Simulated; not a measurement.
# SnO2: from the listed structure to its properties

The task, for SnO2: find the equilibrium cell and compute bands, density of states and charges.

Program: an electronic-structure code. Level of theory: DFT PBEsol, scalar-relativistic, plane waves, PAW. These are calculated values, not measurements.

### Step 1. The system as given

The structure is orthorhombic, space group Pbcn (No. 60). The conventional cell has a = 4.735 Å, b = 5.751 Å, c = 5.247 Å, α = 90.00°, β = 90.00°, γ = 90.00°. Around Sn (site symmetry 2) lie 6 O at 2.04 to 2.11 Å. O (site symmetry 1) is surrounded by 3 Sn at 2.04 to 2.11 Å.

Coordinates:

```
CELL_PARAMETERS angstrom
4.73515 0.00000 0.00000
0.00000 5.75091 0.00000
0.00000 0.00000 5.24711
ATOMIC_POSITIONS crystal
Sn 0.50000 0.66545 0.75000
Sn 0.00000 0.83455 0.25000
Sn 0.50000 0.33455 0.25000
Sn 0.00000 0.16545 0.75000
O 0.73031 0.60712 0.07860
O 0.23031 0.89288 0.92140
O 0.76969 0.89288 0.57860
O 0.26969 0.60712 0.42140
O 0.73031 0.39288 0.57860
O 0.23031 0.10712 0.42140
O 0.76969 0.10712 0.07860
O 0.26969 0.39288 0.92140
```

The structure comes from the Materials Project (structure only).

### Step 2. A first look at the start

The input, input.yaml:

```yaml
crystal:
  lattice:
    - [4.73514617, 0.0, 0.0]
    - [0.0, 5.75091223, 0.0]
    - [0.0, 0.0, 5.24711425]
  atoms:
    - { symbol: Sn, position: [0.5, 0.66544775, 0.75] }
    - { symbol: Sn, position: [0.0, 0.83455225, 0.25] }
    - { symbol: Sn, position: [0.5, 0.33455225, 0.25] }
    - { symbol: Sn, position: [0.0, 0.16544775, 0.75] }
    - { symbol: O, position: [0.73030504, 0.60712347, 0.07860358] }
    - { symbol: O, position: [0.23030504, 0.89287653, 0.92139642] }
    - { symbol: O, position: [0.76969496, 0.89287653, 0.57860358] }
    - { symbol: O, position: [0.26969496, 0.60712347, 0.42139642] }
    - { symbol: O, position: [0.73030504, 0.39287653, 0.57860358] }
    - { symbol: O, position: [0.23030504, 0.10712347, 0.42139642] }
    - { symbol: O, position: [0.76969496, 0.10712347, 0.07860358] }
    - { symbol: O, position: [0.26969496, 0.39287653, 0.92139642] }
basis:
  ecutwfc: 420
kpoints:
  mp_grid: { grid: [4, 4, 4] }
hamiltonian:
  xc: pbesol
scf:
  occupations: { method: gaussian, width: 0.1 }
output:
  forces: true
  stress: true
  eigenvalues: true
```

Run with:

```
> dft run input.yaml --threads 4 --pin off --max-ram 10240MiB --backend cpu --events-out ev --progress --plain --runs-dir out
```

What it wrote:

```text
Warning: RAYON_NUM_THREADS=4 ignored (pool sized by the plan → 4); use --threads N
Engine: dft, aarch64-unknown-linux-gnu
Pseudopotentials: kind: paw
Pseudopotential: Sn, paw, valence charge 14, recommended cutoff 420 eV (normal), Sn.paw
Pseudopotential: O, paw, valence charge 6, recommended cutoff 420 eV (normal), O.paw
Functional definition: PBEsol
  exchange = pbesol_x
  correlation = pbesol_c
Crystal: 12 atoms, lattice volume = 142.886 Å³
Basis set: ecut = 420 eV, 2809 PW (Γ), exchange–correlation on 64×80×72 points (8 copies of the dense FFT grid, shifted against one another)
Bands: 64, of which v1, the nominal top of the filled ones, is band 52 counted from 1 (51 counted from 0)
Symmetry: 8 space group operations
Space group: Pbcn (ITA 60), of the structure as read, at distance tolerance 5.2e-5 Å
k-points: 27 of 64
Non-local potential: Sn, projectors of the file, l = 0: 2, l = 1: 2, l = 2: 2, l = 3: 2
Non-local potential: O, projectors of the file, l = 0: 2, l = 1: 2, l = 2: 1
PAW form: soft (Blöchl's): semilocal exchange-correlation on the pseudo side does not see the compensation charge
PAW frozen core: Sn, regenerated for the run's functional, and the local potential with it (the file was generated under x = pbe(κ = 0.804, μ = 0.2195149727645171), c = pbe(β = 0.06672455060314922))
PAW frozen core: O, regenerated for the run's functional, and the local potential with it (the file was generated under x = pbe(κ = 0.804, μ = 0.2195149727645171), c = pbe(β = 0.06672455060314922))
PAW one-centre angular grid: Sn, 590 points (default); XC on 64 Gauss nodes
PAW one-centre angular grid: O, 110 points (default); XC on 64 Gauss nodes
Initial density: superposition of atomic densities (neutral atoms: chi_scale 0, normalization atom), corrected by the library's trained network
Initial wavefunctions: pseudopotential atomic-orbital guess
Functional: x = pbesol(κ = 0.804, μ = 0.12345679012345678), c = pbesol(β = 0.046)
SCF iter   1: F=—  HF=-28286.043976 eV  |F-HF|=—  |Δ(HF+E_count)|=         —  Δρ=1.65e-2  dr2=3.06e-1  ethr=1.77e-3  ⟨swp⟩=6.0  Hψ=7287  notcnv=0  defer=38
preconditioner: auto → Resta (q_TF=auto, 2.588 Å⁻¹)  ε∞=3.7  [insulator: Δε(μ)=1.164 eV  Ē_g=19.403 eV  σ=0.100 eV  W_gap=1.00  n_scr=38 (ndim 8)  ℏωp=31.7 eV  f_vac=0.028  D(μ)=0.00/eV (n_scr^D=0)  ε∞_Penn≈3.7]
SCF iter   2: F=—  HF=-28285.959455 eV  |F-HF|=—  |Δ(HF+E_count)|=   8.45e-2  Δρ=2.62e-3  dr2=4.65e-3  ethr=2.94e-4  ⟨swp⟩=2.0  Hψ=2646  notcnv=0  defer=210
SCF iter   3: F=—  HF=-28285.959253 eV  |F-HF|=—  |Δ(HF+E_count)|=   2.02e-4  Δρ=1.24e-3  dr2=1.29e-3  ethr=4.47e-6  ⟨swp⟩=2.0  Hψ=2453  notcnv=0  defer=102
automatic band count: iteration 3 solves 60 bands in place of 64: the levels show a gap, and the empty bands left out lie too high to hold charge; the band table lists the bands solved (type scf.n_extra_bands for more)
SCF iter   4: F=—  HF=-28285.959490 eV  |F-HF|=—  |Δ(HF+E_count)|=   2.37e-4  Δρ=4.04e-4  dr2=2.15e-4  ethr=1.24e-6  ⟨swp⟩=2.0  Hψ=2595  notcnv=0  defer=102
SCF iter   5: F=—  HF=-28285.959540 eV  |F-HF|=—  |Δ(HF+E_count)|=   4.91e-5  Δρ=6.36e-5  dr2=7.53e-6  ethr=2.07e-7  ⟨swp⟩=2.3  Hψ=2919  notcnv=0  defer=102
SCF iter   6: F=—  HF=-28285.959621 eV  |F-HF|=—  |Δ(HF+E_count)|=   8.10e-5  Δρ=1.40e-5  dr2=2.86e-7  ethr=7.24e-9  ⟨swp⟩=2.0  Hψ=2378  notcnv=0  defer=102
SCF iter   7: F=-28285.959621 eV  HF=-28285.959621 eV  |F-HF|=2.84e-10  |Δ(HF+E_count)|=   1.35e-7  Δρ=2.56e-6  dr2=7.75e-9  ethr=9.62e-11  ⟨swp⟩=10.8  Hψ=7314  notcnv=0
SCF 1 converged in 7 iterations: F = -28285.959621 eV  dr2 = 7.75e-9
SCF converged after 7 iterations
Free energy (F): -28285.959621 eV
Harris-Foulkes:  -28285.959621 eV  (|F-HF|=2.84e-10)
Internal energy: -28285.959621 eV  (E = F + TS)
E sigma→0 (E₀):  -28285.959621 eV
Fermi energy:    9.740036 eV
--- Per-component energies (eV) ---
  E_band       = -234.329016
  E_kinetic    = 2159.684446
  E_local      = -5584.908842  (includes V_loc(G=0)·N_el)
  E_nonlocal   = 278.014202
  E_hartree    = 2906.528177
  E_xc         = -2087.625121
  E_vxc        = -1123.781452  (∫ρ·V_xc dr)
  E_paw        = -17526.253988  (= ΣΔE_a)
  E_vpaw       = -1776.416280  (= ΣTr[D̂ρ^β])
  E_aug_tail   = 0.019686  (compensation charges beyond the density's cutoff)
  E_ewald      = -8432.839844
  E_core_change = 1.421662  (= ΣΔE_core)
  E_smearing   = -0.000000  (= −TS)
  E_closure    = -0.000000  (closes the sum)
  Σ components = -28285.959621   (vs F -28285.959621, Δ=0.00e0)
--- Forces (eV/Å), atoms counted from 1 ---
  atom   1  Sn     0.00000000    -0.01305129     0.00000000
  atom   2  Sn     0.00000000     0.01305129    -0.00000000
  atom   3  Sn     0.00000000     0.01305129     0.00000000
  atom   4  Sn     0.00000000    -0.01305129    -0.00000000
  atom   5  O     -0.00786266    -0.05345033    -0.02576964
  atom   6  O     -0.00786266     0.05345033     0.02576964
  atom   7  O      0.00786266     0.05345033    -0.02576964
  atom   8  O      0.00786266    -0.05345033     0.02576964
  atom   9  O     -0.00786266     0.05345033    -0.02576964
  atom  10  O     -0.00786266    -0.05345033     0.02576964
  atom  11  O      0.00786266    -0.05345033    -0.02576964
  atom  12  O      0.00786266     0.05345033     0.02576964
  max |Σ_I F_I| component: 3.47e-18 eV/Å
--- Stress (GPa, compression-positive) ---
        0.523021       0.000000       0.000000
        0.000000       0.630893       0.000000
        0.000000       0.000000       0.606212
  P = ⅓ Tr σ = 0.5867 GPa (5.867 kbar)
--- Band table (eV; the first three rows and the last of 27) ---
  k-point 0: bands = ["-11.4911", "-11.3538", "-11.2706", "-10.9766", "-10.8497", "-10.6849", "-10.5827", "-10.5686", "-10.5270", "-10.4854", "-10.4675", "-10.4598", "-10.4299", "-10.4235", "-10.3871", "-10.3739", "-10.3703", "-10.3652", "-10.3550", "-10.3362", "-9.5117", "-7.8232", "-7.5725", "-7.4661", "-7.2201", "-6.0559", "-5.9988", "-5.8259", "1.2713", "2.2930", "2.4752", "3.9759", "4.3758", "4.6952", "4.9653", "6.1910", "6.1988", "6.1994", "6.3403", "6.8917", "7.0598", "7.0754", "7.7194", "7.7459", "7.9961", "8.2019", "8.4901", "8.5074", "8.5179", "8.9544", "8.9871", "9.0944", "10.3847", "15.2099", "15.2669", "15.7762", "16.0613", "16.8734", "17.6444", "19.0193"]
  k-point 1: bands = ["-11.4337", "-11.4030", "-11.3878", "-10.7795", "-10.7481", "-10.7102", "-10.6693", "-10.5835", "-10.5298", "-10.4884", "-10.4740", "-10.4721", "-10.4427", "-10.4327", "-10.4230", "-10.3779", "-10.3541", "-10.3510", "-10.3471", "-10.3458", "-9.3245", "-8.1517", "-7.5469", "-7.3905", "-7.2552", "-6.0201", "-5.9491", "-5.9294", "1.3958", "2.1682", "2.8042", "4.2557", "4.7854", "4.8277", "4.8366", "5.3258", "5.6156", "6.0142", "6.0336", "7.0152", "7.1106", "7.6594", "7.7685", "7.8468", "7.9476", "8.0666", "8.4453", "8.4673", "8.5279", "8.9460", "8.9676", "8.9908", "11.6532", "14.8343", "15.1871", "15.6952", "16.6230", "16.9219", "16.9688", "17.8600"]
  k-point 2: bands = ["-11.4871", "-11.4871", "-11.1042", "-11.1042", "-10.6277", "-10.6277", "-10.5780", "-10.5780", "-10.5348", "-10.5348", "-10.4821", "-10.4821", "-10.4431", "-10.4431", "-10.4054", "-10.4054", "-10.3629", "-10.3629", "-10.3432", "-10.3432", "-8.8018", "-8.8018", "-7.5844", "-7.5844", "-6.5871", "-6.5871", "-5.8634", "-5.8634", "1.7247", "1.7247", "4.1823", "4.1823", "4.4796", "4.4796", "5.1872", "5.1872", "5.2299", "5.2299", "6.3720", "6.3720", "7.1850", "7.1850", "8.0179", "8.0179", "8.3392", "8.3392", "8.3754", "8.3754", "8.8725", "8.8725", "8.9368", "8.9368", "13.4823", "13.4823", "15.2252", "15.2252", "16.7485", "16.7485", "17.5987", "17.5987"]
  k-point 26: bands = ["-11.2986", "-11.2986", "-11.2986", "-11.2986", "-10.7196", "-10.7196", "-10.7196", "-10.7196", "-10.5098", "-10.5098", "-10.5098", "-10.5098", "-10.3892", "-10.3892", "-10.3892", "-10.3892", "-10.3537", "-10.3537", "-10.3537", "-10.3537", "-7.7645", "-7.7645", "-7.7645", "-7.7645", "-6.7080", "-6.7080", "-6.7080", "-6.7080", "2.9320", "2.9320", "2.9320", "2.9320", "5.1798", "5.1798", "5.1798", "5.1798", "5.8464", "5.8464", "5.8464", "5.8464", "7.5492", "7.5492", "7.5492", "7.5492", "8.0598", "8.0598", "8.0598", "8.0598", "8.7469", "8.7469", "8.7469", "8.7469", "14.4640", "14.4640", "14.4640", "14.4640", "17.6392", "17.6392", "17.6392", "17.6392"]
```

Wall time 4.8 s (4 threads of Arm Neoverse V1, shared host); peak memory 0.6 GiB.

From the probe: pressure 0.6 GPa, largest force 0.06 eV/Å, gap on this mesh 1.29 eV. By this gap the next run takes a mesh of 6×6×6 and a smearing of 0.02 eV.

[end of part 1 of 3]
